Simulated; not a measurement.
# NbN: stress in a strained cell

NbN is deformed so: equal xx and yy strain of -3 %. What stress and forces result, by LAPW, PAW and all-electron datasets made for the crystal?

Program: an electronic-structure code. Level of theory: DFT PBEsol, scalar-relativistic. These are calculated values, not measurements.

### 1 The system as given

The structure is hexagonal, space group P6_3/mmc (No. 194). The conventional cell has a = 2.967 Å, b = 2.967 Å, c = 5.538 Å, α = 90.00°, β = 90.00°, γ = 120.00°. Nb (site symmetry -6m2) has 6 N at 2.20 Å as nearest neighbours. N (site symmetry -3m) has 6 Nb at 2.20 Å as nearest neighbours.

Coordinates:

```
Nb N
1.0
     2.96700    0.00000    0.00000
    -1.48350    2.56950    0.00000
     0.00000    0.00000    5.53800
Nb N
2 2
Direct
  0.33333 0.66667 0.25000
  0.66667 0.33333 0.75000
  0.00000 0.00000 0.00000
  0.00000 0.00000 0.50000
```

Atoms are numbered in the order of the input: Nb1, Nb2, N3, N4.

### 2 After the deformation

Space group P6_3/mmc before, P6_3/mmc after.

### 3 Full-potential LAPW

input.yaml reads:

```yaml
crystal:
  lattice:
    - [2.8779911034, 0.0, 0.0]
    - [-1.4389955517, 2.4924134074, 0.0]
    - [0.0, 0.0, 5.538]
  atoms:
    - { symbol: Nb, position: [0.3333333333, 0.6666666667, 0.25] }
    - { symbol: Nb, position: [0.6666666667, 0.3333333333, 0.75] }
    - { symbol: "N", position: [0.0, 0.0, 0.0] }
    - { symbol: "N", position: [0.0, 0.0, 0.5] }
kpoints:
  mp_grid: { grid: [14, 14, 7] }
  band_path:
    path:
      - [0.0, 0.0, 0.0]
      - [0.5, 0.0, 0.0]
      - [0.3333333333, 0.3333333333, 0.0]
      - [0.0, 0.0, 0.0]
      - [0.0, 0.0, 0.5]
      - [0.5, 0.0, 0.5]
      - [0.3333333333, 0.3333333333, 0.5]
      - [0.0, 0.0, 0.5]
      - [0.5, 0.0, 0.5]
    npoints: 5
scf:
  occupations: { method: fermi_dirac, width: 0.05 }
hamiltonian:
  xc: pbesol
  pseudopotentials: { kind: all_electron, lapw: { basis_error: 0.0005 } }
output:
  forces: true
  stress: true
  eigenvalues: true
```

Run with:

```
> dft run input.yaml --threads 1 --pin off --max-ram 6144MiB --backend cpu --events-out ev --progress --plain --runs-dir out
```

The log of the run:

```text
LAPW: plane waves up to 9.571 Å⁻¹, error target 5.0e-4 eV per atom; small_component_spin mean_spin; N in spheres of 0.986 Å, 7 of its electrons in bands, Dirac shells []; Nb in spheres of 1.177 Å, 31 of its electrons in bands, Dirac shells []
Engine: dft
Pseudopotentials: kind: all_electron
Pseudopotential: Nb, LAPW, valence charge 31, Koelling and Harmon's equation, gaussian nucleus
Pseudopotential: N, LAPW, valence charge 7, Koelling and Harmon's equation, gaussian nucleus
Functional definition: PBEsol
  exchange = pbesol_x
  correlation = pbesol_c
Crystal: 4 atoms, lattice volume = 39.725 Å³
Basis set: ecut = 349.0233016486585 eV, 623 PW (Γ), exchange–correlation at level 2
Bands: 46, of which v1, the nominal top of the filled ones, is band 38 counted from 1 (37 counted from 0)
Symmetry: 24 space group operations
Space group: P63/mmc (ITA 194), of the structure as read, at distance tolerance 3.4e-5 Å
k-points: 96 of 1372
Non-local potential: Nb, projectors of the file, none
Non-local potential: N, projectors of the file, none
Initial density: superposition of atomic densities (chi_scale 0.1, normalization cell, long waves kept (reshape's long-wave potential 0.00 eV rms))
Initial wavefunctions: plane waves of lowest kinetic energy (no species holds an atomic orbital)
Functional: x = pbesol(κ = 0.804, μ = 0.12345679012345678), c = pbesol(β = 0.046)
iter 1 solved again at ethr=1.61e-2 eV; its pass at ethr=1.00e-1 eV (dr2=1.22e1 eV) is discarded
SCF iter   1: F=—  HF=-210757.974534 eV  |F-HF|=—  |Δ(HF+E_count)|=         —  Δρ=1.64e-1  dr2=1.22e1  ethr=1.61e-2  ⟨swp⟩=2.0  Hψ=29315  notcnv=0
preconditioner: auto → Kerker (q_TF=auto, 3.040 Å⁻¹)  [metal: Δε(μ)=0.060 eV  Ē_g=20.536 eV  σ=0.050 eV  W_gap=0.28  n_scr=22 (ndim 8)  ℏωp=33.3 eV  f_vac=0.000  D(μ)=0.72/eV (n_scr^D=2)]
iter 2 solved again at ethr=4.38e-4 eV; its pass at ethr=1.60e-2 eV (dr2=3.33e-1 eV) is discarded
SCF iter   2: F=—  HF=-210752.419350 eV  |F-HF|=—  |Δ(HF+E_count)|=    5.56e0  Δρ=3.10e-2  dr2=3.32e-1  ethr=4.38e-4  ⟨swp⟩=2.0  Hψ=22085  notcnv=0
preconditioner: auto → Resta (q_TF=auto, 3.040 Å⁻¹)  ε∞=3.8  [insulator: Δε(μ)=0.135 eV  Ē_g=19.961 eV  σ=0.050 eV  W_gap=0.51  n_scr=22 (ndim 8)  ℏωp=33.3 eV  f_vac=0.000  D(μ)=0.55/eV (n_scr^D=2)  ε∞_Penn≈3.8]
SCF iter   3: F=—  HF=-210752.227418 eV  |F-HF|=—  |Δ(HF+E_count)|=         —  Δρ=3.41e-2  dr2=5.73e-1  ethr=4.37e-4  ⟨swp⟩=2.4  Hψ=14261  notcnv=0
the basis was enlarged: its passes take 931.7 KiB over the memory plan, 1 of 1 planned eigensolver slots
SCF iter   4: F=—  HF=-210752.148971 eV  |F-HF|=—  |Δ(HF+E_count)|=   7.84e-2  Δρ=5.20e-3  dr2=5.50e-3  ethr=4.37e-4  ⟨swp⟩=2.0  Hψ=12562  notcnv=0
SCF iter   5: F=—  HF=-210752.142344 eV  |F-HF|=—  |Δ(HF+E_count)|=   6.63e-3  Δρ=1.15e-3  dr2=5.46e-4  ethr=7.24e-6  ⟨swp⟩=3.0  Hψ=13874  notcnv=0
SCF iter   6: F=—  HF=-210752.142062 eV  |F-HF|=—  |Δ(HF+E_count)|=   2.81e-4  Δρ=2.91e-4  dr2=3.50e-5  ethr=7.18e-7  ⟨swp⟩=2.0  Hψ=13463  notcnv=0
SCF iter   7: F=—  HF=-210752.142049 eV  |F-HF|=—  |Δ(HF+E_count)|=   1.32e-5  Δρ=1.05e-4  dr2=4.12e-6  ethr=4.61e-8  ⟨swp⟩=2.0  Hψ=13463  notcnv=0
SCF iter   8: F=-210752.142048 eV  HF=-210752.142048 eV  |F-HF|=5.10e-8  |Δ(HF+E_count)|=   7.73e-7  Δρ=1.25e-5  dr2=5.59e-8  ethr=5.42e-9  ⟨swp⟩=2.0  Hψ=13463  notcnv=0
SCF 1 converged in 8 iterations: F = -210752.142048 eV  dr2 = 5.59e-8
NSCF: frozen V_eff on 41 k-points
SCF converged after 8 iterations
Free energy (F): -210752.142048 eV
Harris-Foulkes:  -210752.142048 eV  (|F-HF|=5.10e-8)
Internal energy: -210752.137068 eV  (E = F + TS)
E sigma→0 (E₀):  -210752.139558 eV
Entropy (-TS):   -0.004981 eV (-1.245 meV/atom)
Fermi energy:    23.557895 eV
--- Per-component energies (eV) ---
  E_band       = -10199.409266
  E_kinetic    = 217924.637001
  E_xc         = -6735.024587
  E_electrostatic = -421941.749481  (all electrons and nuclei)
  E_smearing   = -0.004981  (= −TS)
  E_closure    = 0.000000  (closes the sum)
  E_atoms      = -210707.992877  (free atoms, spherical and without spin; not in F)
  Σ components = -210752.142048   (vs F -210752.142048, Δ=0.00e0)
  Basis errors (estimates in eV, not in F): energy 1.8e-4 per atom: plane waves 1.6e-4 (8.8e-5 summed), levels above the bands 1.6e-39, relativity 1.3e-8, radial functions 2.1e-5, core shells 5.4e-12; eigenvalues (radial functions only) 1.6e-6; not estimated: angular momenta, meshes, grids; target (lapw.basis_error) 5.0e-4; muffin-tin radii N 0.986 Å, Nb 1.177 Å
--- Forces (eV/Å), atoms counted from 1 ---
  atom   1  Nb     0.00000000     0.00000000     0.00000000
  atom   2  Nb     0.00000000    -0.00000000     0.00000000
  atom   3  N     -0.00000000     0.00000000     0.00000000
  atom   4  N     -0.00000000     0.00000000     0.00000000
  max |Σ_I F_I| component: 2.78e-17 eV/Å
--- Stress (GPa, compression-positive) ---
       24.861919      -0.000000       0.000000
        0.000000      24.861919       0.000000
        0.000000       0.000000       7.243258
  P = ⅓ Tr σ = 18.9890 GPa (189.890 kbar)
--- Band table (eV; the first three rows and the last of 96) ---
  k-point 0: bands = ["-411.8962", "-411.8962", "-352.6192", "-352.6192", "-320.0429", "-320.0429", "-320.0301", "-320.0301", "-320.0301", "-320.0301", "-169.9132", "-169.9132", "-169.9132", "-169.9132", "-169.8856", "-169.8856", "-169.8856", "-169.8856", "-169.8824", "-169.8824", "-32.2884", "-32.1931", "-9.2112", "-8.2163", "-7.6923", "-7.6923", "-7.6553", "-7.6553", "5.8184", "8.6358", "14.4105", "18.2768", "18.2768", "19.4179", "19.4179", "20.1922", "20.5280", "22.4200", "22.4200", "24.1326", "24.1326", "24.1397", "26.7003", "27.1944", "27.1944", "28.6814"]
  k-point 1: bands = ["-411.8962", "-411.8962", "-352.6192", "-352.6192", "-320.0429", "-320.0429", "-320.0301", "-320.0301", "-320.0301", "-320.0301", "-169.9132", "-169.9132", "-169.9132", "-169.9132", "-169.8856", "-169.8856", "-169.8856", "-169.8856", "-169.8824", "-169.8824", "-32.2838", "-32.1979", "-9.1658", "-8.2702", "-7.6905", "-7.6905", "-7.6572", "-7.6572", "5.9369", "8.4531", "14.6358", "18.2987", "18.2987", "19.2620", "19.2918", "19.2918", "21.3836", "22.6564", "22.6564", "24.0935", "24.2386", "24.2386", "26.8398", "27.0293", "27.0293", "28.4163"]
  k-point 2: bands = ["-411.8962", "-411.8962", "-352.6192", "-352.6192", "-320.0429", "-320.0429", "-320.0301", "-320.0301", "-320.0301", "-320.0301", "-169.9132", "-169.9132", "-169.9132", "-169.9132", "-169.8856", "-169.8856", "-169.8856", "-169.8856", "-169.8824", "-169.8824", "-32.2707", "-32.2112", "-9.0369", "-8.4182", "-7.6853", "-7.6853", "-7.6623", "-7.6623", "6.2743", "7.9847", "15.2393", "18.1609", "18.3722", "18.3722", "19.0158", "19.0158", "22.2718", "23.2408", "23.2408", "23.9264", "24.4680", "24.4680", "26.6656", "26.6656", "27.2240", "27.7647"]
  k-point 95: bands = ["-411.8962", "-411.8962", "-352.6192", "-352.6192", "-320.0429", "-320.0429", "-320.0301", "-320.0301", "-320.0301", "-320.0301", "-169.9132", "-169.9132", "-169.9132", "-169.9132", "-169.8856", "-169.8856", "-169.8856", "-169.8856", "-169.8824", "-169.8824", "-31.9983", "-31.9967", "-8.8852", "-8.8386", "-8.6429", "-8.6159", "-8.2243", "-8.2107", "7.7300", "7.9675", "15.2210", "15.2740", "16.9939", "17.2626", "18.3508", "18.4933", "22.7866", "22.9526", "25.6717", "25.6859", "27.0910", "27.2273", "27.2743", "27.6275", "29.1539", "29.3995"]
```

Wall time 77 s (1 thread of Arm Neoverse V1, shared host); peak memory 0.74 GiB.

This run gives: pressure 18.99 GPa; no gap.

### 4 PAW on the default files

input.yaml reads:

```yaml
crystal:
  lattice:
    - [2.8779911034, 0.0, 0.0]
    - [-1.4389955517, 2.4924134074, 0.0]
    - [0.0, 0.0, 5.538]
  atoms:
    - { symbol: Nb, position: [0.3333333333, 0.6666666667, 0.25] }
    - { symbol: Nb, position: [0.6666666667, 0.3333333333, 0.75] }
    - { symbol: "N", position: [0.0, 0.0, 0.0] }
    - { symbol: "N", position: [0.0, 0.0, 0.5] }
kpoints:
  mp_grid: { grid: [14, 14, 7] }
scf:
  occupations: { method: fermi_dirac, width: 0.05 }
hamiltonian:
  xc: pbesol
  pseudopotentials: { kind: paw }
output:
  forces: true
  stress: true
  eigenvalues: true
  efg: { contact_densities: true }
  write_density: true
  write_potential: true
  elf: true
  volumetric_format: npy
```

Run with:

```
> dft run input.yaml --threads 1 --pin off --max-ram 6144MiB --backend cpu --events-out ev --progress --plain --runs-dir out
```

The log of the run:

```text
Nb: output.efg is read without spin–orbit coupling, which moves field gradients at and beside such atoms by some per cent and up to a factor of two; PAW files take it under magnetization.noncollinear and magnetization.spin_orbit
Engine: dft
Pseudopotentials: kind: paw
Pseudopotential: Nb, paw, valence charge 13, recommended cutoff 420 eV (normal)
Pseudopotential: N, paw, valence charge 5, recommended cutoff 420 eV (normal)
Functional definition: PBEsol
  exchange = pbesol_x
  correlation = pbesol_c
Crystal: 4 atoms, lattice volume = 39.725 Å³
Basis set: ecut = 420 eV, 787 PW (Γ), exchange–correlation on 40×40×80 points (8 copies of the dense FFT grid, shifted against one another)
Bands: 22, of which v1, the nominal top of the filled ones, is band 18 counted from 1 (17 counted from 0)
Symmetry: 24 space group operations
Space group: P63/mmc (ITA 194), of the structure as read, at distance tolerance 3.4e-5 Å
k-points: 96 of 1372
Non-local potential: Nb, projectors of the file, l = 0: 3, l = 1: 2, l = 2: 2, l = 3: 1
Non-local potential: N, projectors of the file, l = 0: 2, l = 1: 2, l = 2: 1
PAW form: soft (Blöchl's): semilocal exchange-correlation on the pseudo side does not see the compensation charge
PAW frozen core: Nb, regenerated for the run's functional, and the local potential with it (the file was generated under x = pbe(κ = 0.804, μ = 0.2195149727645171), c = pbe(β = 0.06672455060314922))
PAW frozen core: N, regenerated for the run's functional, and the local potential with it (the file was generated under x = pbe(κ = 0.804, μ = 0.2195149727645171), c = pbe(β = 0.06672455060314922))
PAW one-centre angular grid: Nb, 590 points (default); XC on 64 Gauss nodes
PAW one-centre angular grid: N, 110 points (default); XC on 64 Gauss nodes
Initial density: superposition of atomic densities (neutral atoms: chi_scale 0, normalization atom), corrected by the library's trained network
Initial wavefunctions: pseudopotential atomic-orbital guess
Functional: x = pbesol(κ = 0.804, μ = 0.12345679012345678), c = pbesol(β = 0.046)
SCF iter   1: F=—  HF=-9752.978018 eV  |F-HF|=—  |Δ(HF+E_count)|=         —  Δρ=1.70e-2  dr2=8.87e-2  ethr=1.77e-3  ⟨swp⟩=5.9  Hψ=9716  notcnv=0
preconditioner: auto → Kerker (q_TF=auto, 2.684 Å⁻¹)  [metal: Δε(μ)=0.084 eV  Ē_g=18.785 eV  σ=0.050 eV  W_gap=0.37  n_scr=10 (ndim 8)  ℏωp=33.3 eV  f_vac=0.000  D(μ)=0.57/eV (n_scr^D=2)]
SCF iter   2: F=—  HF=-9752.960126 eV  |F-HF|=—  |Δ(HF+E_count)|=   1.79e-2  Δρ=7.11e-3  dr2=9.62e-3  ethr=2.46e-4  ⟨swp⟩=2.1  Hψ=3397  notcnv=0
SCF iter   3: F=—  HF=-9752.958963 eV  |F-HF|=—  |Δ(HF+E_count)|=   1.16e-3  Δρ=3.19e-3  dr2=2.34e-3  ethr=2.67e-5  ⟨swp⟩=1.0  Hψ=2112  notcnv=0
SCF iter   4: F=—  HF=-9752.958464 eV  |F-HF|=—  |Δ(HF+E_count)|=   4.98e-4  Δρ=3.71e-4  dr2=4.01e-5  ethr=6.50e-6  ⟨swp⟩=2.7  Hψ=3225  notcnv=0
SCF iter   5: F=—  HF=-9752.958469 eV  |F-HF|=—  |Δ(HF+E_count)|=   5.06e-6  Δρ=5.44e-5  dr2=7.59e-7  ethr=1.11e-7  ⟨swp⟩=2.7  Hψ=3456  notcnv=0
SCF iter   6: F=-9752.958469 eV  HF=-9752.958469 eV  |F-HF|=1.41e-8  |Δ(HF+E_count)|=   2.04e-8  Δρ=9.87e-6  dr2=3.15e-8  ethr=2.78e-10  ⟨swp⟩=9.0  Hψ=14515  notcnv=0
SCF 1 converged in 6 iterations: F = -9752.958469 eV  dr2 = 3.15e-8
SCF converged after 6 iterations
Free energy (F): -9752.958469 eV
Harris-Foulkes:  -9752.958469 eV  (|F-HF|=1.41e-8)
Internal energy: -9752.953476 eV  (E = F + TS)
E sigma→0 (E₀):  -9752.955973 eV
Entropy (-TS):   -0.004993 eV (-1.248 meV/atom)
Fermi energy:    21.547468 eV
--- Per-component energies (eV) ---
  E_band       = 24.638136
  E_kinetic    = 1066.745092
  E_local      = -1355.788170  (includes V_loc(G=0)·N_el)
  E_nonlocal   = 331.020469
  E_hartree    = 411.773573
  E_xc         = -474.508301
  E_vxc        = -585.749640  (∫ρ·V_xc dr)
  E_paw        = -6280.018235  (= ΣΔE_a)
  E_vpaw       = -255.137100  (= ΣTr[D̂ρ^β])
  E_aug_tail   = 0.000207  (compensation charges beyond the density's cutoff)
  E_ewald      = -3452.611727
  E_core_change = 0.433616  (= ΣΔE_core)
  E_smearing   = -0.004993  (= −TS)
  E_closure    = 0.000000  (closes the sum)
  Σ components = -9752.958469   (vs F -9752.958469, Δ=0.00e0)
--- Forces (eV/Å), atoms counted from 1 ---
  atom   1  Nb     0.00000000     0.00000000     0.00000000
  atom   2  Nb     0.00000000    -0.00000000     0.00000000
  atom   3  N     -0.00000000     0.00000000     0.00000000
  atom   4  N     -0.00000000    -0.00000000     0.00000000
  max |Σ_I F_I| component: 1.85e-17 eV/Å
--- Stress (GPa, compression-positive) ---
       24.826270       0.000000       0.000000
       -0.000000      24.826270       0.000000
        0.000000       0.000000       7.297536
  P = ⅓ Tr σ = 18.9834 GPa (189.834 kbar)
--- PAW observables at the nuclei: V_zz in 10²¹ V/m², potentials from the cell's mean, atoms counted from 1 ---
  atom   1  Nb V_zz =    +3.745711   η = 0.0000   by run symmetry: allowed
            electrostatic potential = -6147.440042 V   contact ρ = 540029.868218 e/Å³
  atom   2  Nb V_zz =    +3.745711   η = 0.0000   by run symmetry: allowed
            electrostatic potential = -6147.440042 V   contact ρ = 540029.868218 e/Å³
  atom   3  N  V_zz =    -0.445097   η = 0.0000   by run symmetry: allowed
            electrostatic potential = -527.294838 V   contact ρ = 1403.955251 e/Å³
  atom   4  N  V_zz =    -0.445097   η = 0.0000   by run symmetry: allowed
            electrostatic potential = -527.294838 V   contact ρ = 1403.955251 e/Å³
--- Band table (eV; the first three rows and the last of 96) ---
  k-point 0: bands = ["-34.2962", "-34.2005", "-11.2239", "-10.2289", "-9.7035", "-9.7035", "-9.6674", "-9.6674", "3.8082", "6.6260", "12.4030", "16.2654", "16.2654", "17.4085", "17.4085", "18.1864", "18.5166", "20.4132", "20.4132", "22.1274", "22.1274", "22.1285"]
  k-point 1: bands = ["-34.2915", "-34.2053", "-11.1785", "-10.2828", "-9.7017", "-9.7017", "-9.6692", "-9.6692", "3.9267", "6.4433", "12.6280", "16.2874", "16.2874", "17.2541", "17.2826", "17.2826", "19.3744", "20.6493", "20.6493", "22.0819", "22.2330", "22.2330"]
  k-point 2: bands = ["-34.2784", "-34.2187", "-11.0496", "-10.4308", "-9.6967", "-9.6967", "-9.6742", "-9.6742", "4.2642", "5.9751", "13.2315", "16.1527", "16.3612", "16.3612", "17.0065", "17.0065", "20.2619", "21.2331", "21.2331", "21.9150", "22.4610", "22.4610"]
  k-point 95: bands = ["-34.0056", "-34.0039", "-10.8967", "-10.8501", "-10.6545", "-10.6274", "-10.2359", "-10.2222", "5.7213", "5.9586", "13.2130", "13.2661", "14.9852", "15.2538", "16.3421", "16.4845", "20.7767", "20.9424", "23.6612", "23.6753", "25.0790", "25.2206"]
```

It took 7.2 s on 1 thread of Arm Neoverse V1, shared host; peak memory 0.39 GiB.

Result: pressure 18.98 GPa; no gap; Vzz Nb1 3.75 (η = 0.00), N3 -0.45 (η = 0.00) (10²¹ V/m²).

Density in a lattice plane of the grid's cell (edges 2.88 and 5.54 Å, at 0.000 of the third edge), which holds N.

Ten even steps from '0' (0.22 e/Å³) to '9' (3.52 e/Å³):
```
985200000258
542100000124
111000100011
000012221000
000013331000
000012221000
111000100011
542100000124
985200000258
996200000269
985200000258
542100000124
111000100011
000012221000
000013331000
000012221000
111000100011
542100000124
985200000258
996200000269
```
Columns run along the first of these edges and rows up along the second, over one cell in 12 and 20 even steps from the bottom left corner. Atoms in the plane (fractional): N at (0.00, 0.00), N at (0.00, 0.50).

ELF in the same plane.

Ten even steps from ' ' (0.00) to '@' (0.78):
```
==**@@@@**::..::**@@@@**
@@@@@@**--......--**@@@@
%%%%**--..::::::..--**%%
==--::::--++++++--::::--
......::==######==::....
==--::::--++++++--::::--
%%%%**--..::::::..--**%%
@@@@@@**--......--**@@@@
==**@@@@**::..::**@@@@**
  --%%@@##--..--##@@%%--
==**@@@@**::..::**@@@@**
@@@@@@**--......--**@@@@
%%%%**--..::::::..--**%%
==--::::--++++++--::::--
......::==######==::....
==--::::--++++++--::::--
%%%%**--..::::::..--**%%
@@@@@@**--......--**@@@@
==**@@@@**::..::**@@@@**
  --%%@@##--..--##@@%%--
```
Columns run along the first of these edges and rows up along the second, over one cell in 12 and 20 even steps from the bottom left corner. Atoms in the plane (fractional): N at (0.00, 0.00), N at (0.00, 0.50).

Both are smooth fields of the valence electrons: close to the nuclei they are not physical.

Outside the cores ELF peaks at 0.81 in the shell around N, 0.6 Å from N; 0.68 between the atoms, 1.7 Å from Nb.

(Part 1 of 2 ends here.)
